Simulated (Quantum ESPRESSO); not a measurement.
LiRh:

```xyz
2
Lattice="2.6523 0.0000 0.0000 -1.3262 2.2970 0.0000 0.0000 0.0000 4.3266" Properties=species:S:1:pos:R:3 pbc="T T T"
Rh    1.3262    0.7657    0.0000
Li    0.0000    0.0000    2.1633
```

The cell comes from a database or a generator and needn't be the stable form of this composition.

- Program: Quantum ESPRESSO 7.5
- Task: phonons
- Functional: AM05
- Potentials or basis: PseudoDojo 0.4.1 SR PBE standard
- Cutoff: 1197 eV
- Density cutoff: 4789 eV
- k mesh: 11 × 11 × 6
- Occupations: methfessel-paxton, width 0.136 eV
- Spin: no spin polarisation
- Mixing beta: 0.5
- Most SCF iterations: 120
- SCF threshold: 4e-10 Ry

**Question.** Which optical modes does the crystal have at the zone centre, and which show in infrared and Raman spectra?

**Answer.** The optical modes are E' + A''2. Infrared active: E' + A''2. Raman active: E'.

Optical modes at Γ, degenerate ones joined:
| cm⁻¹ | components | symmetry | active in |
| --- | --- | --- | --- |
| 175 | 2 | E' | IR and Raman |
| 424 | 1 | A''2 | IR |

Caveat: the mesh is thin for the phonons of a metal; before the sum rule the acoustic modes lie tens of cm⁻¹ from zero, a sign that the density grid also shifts the optical modes.

The AM05 phonon run behind this took 3.9 min on one thread of Intel Xeon 6975P-C (Granite Rapids). The host was shared with other jobs.
